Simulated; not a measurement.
# Molecular dynamics of Al2O3

Input file:

```yaml
accuracy: low
crystal:
  lattice:
    - [-2.441906, -1.409835, 8.887541]
    - [2.441906, -1.409835, 8.887541]
    - [0.0, 2.81967, 8.887541]
  atoms:
    - { symbol: Al, position: [-0.01854081, 0.17895003, 0.10282287] }
    - { symbol: Al, position: [0.10452338, 0.11431579, 0.33198415] }
    - { symbol: Al, position: [0.30221686, 0.30114742, 0.35642928] }
    - { symbol: Al, position: [0.32000608, 0.44761546, 0.48350123] }
    - { symbol: O, position: [0.91357271, 0.35461191, 0.60766873] }
    - { symbol: O, position: [0.07479054, 0.90802122, 0.66598957] }
    - { symbol: O, position: [0.27142985, 0.58859105, 0.99529909] }
    - { symbol: O, position: [0.58803529, 0.93268645, 0.34171073] }
    - { symbol: O, position: [0.83858937, 0.57768089, 0.22017586] }
    - { symbol: O, position: [0.4825447, 0.18757387, 0.96929163] }
    - { symbol: Al, position: [0.5007062, 0.56029306, 0.63830045] }
    - { symbol: Al, position: [0.69663656, 0.65170277, 0.66991827] }
    - { symbol: Al, position: [0.63968712, 0.8701614, 0.95883669] }
    - { symbol: Al, position: [0.92198166, 0.91340565, 0.99516701] }
    - { symbol: O, position: [0.27051342, 0.8942419, 0.2079719] }
    - { symbol: O, position: [0.59332671, 0.38944124, 0.1240704] }
    - { symbol: O, position: [0.68212878, 0.25880975, 0.44382313] }
    - { symbol: O, position: [-0.02452558, 0.55863235, 0.82679312] }
    - { symbol: O, position: [0.26619688, 0.08558008, 0.75493505] }
    - { symbol: O, position: [-0.03786083, 0.75286517, 0.40091369] }
basis:
  ecutwfc: 420.0
kpoints:
  mp_grid: { grid: [3, 3, 3] }
hamiltonian:
  xc: pbe
scf:
  occupations: { method: fermi_dirac, width: 0.3 }
  lower_state_search: "off"
md:
  timestep: 1.12
  n_steps: 340
  ensemble: nvt_langevin
  temperature: 2800.0
  initial_velocities: maxwell_boltzmann
  seed: 39791
  friction: 0.02
  temperature_schedule:
    - { n_steps: 255, end_temperature: 300.0 }
    - { n_steps: 85, end_temperature: 300.0 }
```

Command:

```bash
$ dft run input.yaml --threads 2 --pin off --max-ram 5120MiB --backend cpu --events-out ev --progress --plain --runs-dir out
```

It goes on from the last frame of an earlier run, with new velocities.

Output, in part (step lines):

```
md step     0: t =     0.00 fs  T =  2660.0 K (target 2800.0 K)  F+E_penalty+E_count = -11130.29031053 eV  E_kin = 6.876632 eV  (7 SCF iters)
md step     1: t =     1.12 fs  T =  2747.9 K (target 2795.1 K)  F+E_penalty+E_count = -11129.98103398 eV  E_kin = 7.103951 eV  (7 SCF iters)
md step     2: t =     2.24 fs  T =  2595.5 K (target 2785.3 K)  F+E_penalty+E_count = -11129.60736781 eV  E_kin = 6.709810 eV  (7 SCF iters)
md step     3: t =     3.36 fs  T =  2315.4 K (target 2775.5 K)  F+E_penalty+E_count = -11129.28508603 eV  E_kin = 5.985838 eV  (7 SCF iters)
md step     4: t =     4.48 fs  T =  2199.6 K (target 2765.7 K)  F+E_penalty+E_count = -11129.07650889 eV  E_kin = 5.686367 eV  (7 SCF iters)
md step     5: t =     5.60 fs  T =  2278.0 K (target 2755.9 K)  F+E_penalty+E_count = -11129.00029214 eV  E_kin = 5.889179 eV  (5 SCF iters)
md step     6: t =     6.72 fs  T =  2056.4 K (target 2746.1 K)  F+E_penalty+E_count = -11129.04421073 eV  E_kin = 5.316114 eV  (6 SCF iters)
md step     7: t =     7.84 fs  T =  2320.7 K (target 2736.3 K)  F+E_penalty+E_count = -11129.17859767 eV  E_kin = 5.999401 eV  (6 SCF iters)
[... lines left out ...]
md step   339: t =   379.68 fs  T =   369.2 K (target 300.0 K)  F+E_penalty+E_count = -11137.93734750 eV  E_kin = 0.954424 eV  (5 SCF iters)
md step   340: t =   380.80 fs  T =   359.1 K (target 300.0 K)  F+E_penalty+E_count = -11137.95145006 eV  E_kin = 0.928441 eV  (7 SCF iters)
```

The steps, from the saved trajectory:

```
time (fs)  T (K)  potential energy less start (eV)
        0   2660                             0.000
    12.32   2637                             0.308
    24.64   2884                            -0.528
    36.96   2798                            -2.609
    49.28   3283                            -4.072
     61.6   1812                            -1.634
    73.92   2566                            -2.929
    86.24   2217                            -2.126
    98.56   2187                            -2.942
   110.88   2120                            -3.867
    123.2   1669                            -3.929
   135.52   1969                            -4.125
   147.84   1762                            -4.843
   160.16   1596                            -4.555
   172.48   1290                            -4.197
    184.8   1498                            -5.081
   197.12   1512                            -6.147
   209.44   1133                            -5.810
   221.76   1022                            -5.285
   234.08   1057                            -5.836
    246.4   1161                            -6.101
   258.72    874                            -5.380
   271.04    862                            -6.243
   283.36   1152                            -7.270
   295.68    632                            -6.471
      308    592                            -7.025
   320.32    552                            -7.363
   332.64    347                            -7.250
   344.96    464                            -7.645
   357.28    469                            -7.832
    369.6    336                            -7.610
```

The run went to its last step. The schedule's set-point averaged 510 K over the second half and the system 832 K, so it lags behind the ramp. A run of 0.38 ps of so small a system gives no equilibrium averages. Limits of this set-up: low accuracy level.

Mean squared displacements from the first frame to the last, about the centre of mass: Al 0.16 Å², O 0.11 Å².

Last frame:

```xyz
20
Lattice="-2.4419 -1.4098 8.8875 2.4419 -1.4098 8.8875 0.0000 2.8197 8.8875" Properties=species:S:1:pos:R:3
Al 0.147 -0.078 2.180
Al 0.300 -0.007 4.833
Al 0.244 -0.007 8.831
Al 0.116 -0.019 11.414
O -1.197 -0.071 16.855
O 2.009 0.058 14.574
O 0.938 1.250 16.675
O 0.984 -1.308 16.789
O -0.456 -1.498 14.486
O -0.722 1.491 14.546
Al 0.225 0.098 15.362
Al 0.160 -0.089 18.187
Al 0.251 0.019 22.148
Al 0.218 0.079 24.838
O 1.117 -1.481 12.236
O -0.539 -1.312 10.091
O -1.490 -0.098 12.443
O 0.904 1.556 12.375
O -0.598 1.318 10.133
O 1.701 0.028 10.180
```

Time of the run: 37 min on 2 threads of Arm Neoverse V1 (shared host), peak memory 0.72 GiB.
